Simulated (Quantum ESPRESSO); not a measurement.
MnCo:

```
CELL_PARAMETERS angstrom
2.85360 0.00000 0.00000
0.00000 2.85360 0.00000
0.00000 0.00000 2.85360
ATOMIC_POSITIONS crystal
Co 0.50000 0.50000 0.50000
Mn 0.00000 0.00000 0.00000
```

The cell comes from a database or a generator and needn't be the stable form of this composition.

- Program: Quantum ESPRESSO 7.5
- Task: single point
- Functional: PBE
- Potentials or basis: SSSP 1.3 efficiency PBE
- Cutoff: 884 eV
- Density cutoff: 10612 eV
- k mesh: 9 × 9 × 9
- Occupations: fermi-dirac, width 0.05 eV
- Spin: collinear spin, ferromagnetic start
- Starting moments: [2.0, 4.0] μB

On this cell: pressure -0.9 GPa; largest force zero by symmetry; net moment 4.04 μB per cell; site moments Co +1.29; Mn +2.74 μB; band gap on the k mesh none (metal or under the smearing width).

The same run follows on a disturbed copy (atoms moved at random, drawn with an rms of 0.05 Å):

```
Co Mn
1.0
     2.85360    0.00000    0.00000
     0.00000    2.85360    0.00000
     0.00000    0.00000    2.85360
Co Mn
1 1
Direct
  0.49913 0.50437 0.49006
  0.99083 0.00424 0.99675
```

Problem. What changes?

Solution. The energy (extrapolated to zero smearing) moves by +1.6 meV/atom; pressure -0.8 GPa; largest force 0.214 eV/Å; net moment 4.04 μB per cell; site moments Co +1.29; Mn +2.73 μB; band gap on the k mesh none (metal or under the smearing width).

Forces on the atoms (eV/Å):
```
Co  -0.166 -0.003  0.134
Mn   0.166  0.003 -0.134
```

Of two timed runs behind this (PBE single point; inputs of 2 atoms), the shorter took 78 s of wall time and the longer 9.7 min, on one thread of Arm Neoverse V1. Launch command: `OMP_NUM_THREADS=1 pw.x -in pw.in > pw.out`. The hosts were shared with other jobs, which can slow a run.
